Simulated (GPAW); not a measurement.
Runs of GPAW 26.7.0 on Mo3C2. The structure is trigonal, space group P-3m1 (No. 164). The conventional cell has a = 3.044 Å, b = 3.044 Å, c = 7.358 Å, α = 90.00°, β = 90.00°, γ = 120.00°. Mo (site symmetry -3m) has 6 C at 2.20 Å as nearest neighbours. Around Mo (site symmetry 3m) lie 3 C at 2.11 Å. C (site symmetry 3m) is surrounded by 6 Mo at 2.11 to 2.20 Å. The cell comes from a database or a generator and needn't be the stable form of this composition.

| task | level | potentials or basis | k mesh | band path | band points | pressure (GPa) | largest force (eV/Å) |
| --- | --- | --- | --- | --- | --- | --- | --- |
| band structure | PBEsol | PAW data sets generated in the run's folder for this functional, pw | 7 × 7 × 3 | GMKGALHA,LM,KH | 60 | -11.8 | (c) |
| band structure | r2SCAN | GPAW PAW data sets (gpaw-data 1.2.1), pw | 7 × 7 × 3 | GMKGALHA,LM,KH | 60 | -5.6 | 0.33 |
| single point | PBEsol | PAW data sets generated in the run's folder for this functional, pw | 10 × 10 × 4 | - | - | (b) | (a) |
| band structure | LDA | the program's PAW data sets (release 1.2.1) made for this functional, pw | 7 × 7 × 3 | GMKGALHA,LM,KH | 60 | -17.6 | 0.64 |

Alike in all rows: no spin polarisation; cell as given; cutoff (eV) 800; smearing fermi-dirac 0.05 eV.

Problem. Estimate the missing entries.

Solution. (a) 0.40; (b) -12.0; (c) 0.45.

Caveats: the PAW data sets were made with another functional, which shifts forces and pressure a little (some runs).

Not every run made on this cell is shown here.

Wall times with 5 atoms in the input: LDA band structure, 2.3 min; PBEsol single point, 2.3 min; PBEsol band structure, 2.3 min; r2SCAN band structure, 5.1 min. They ran on one thread of Arm Neoverse V2. Each time covers all that its run computed. The hosts were shared with other jobs, which can slow a run.
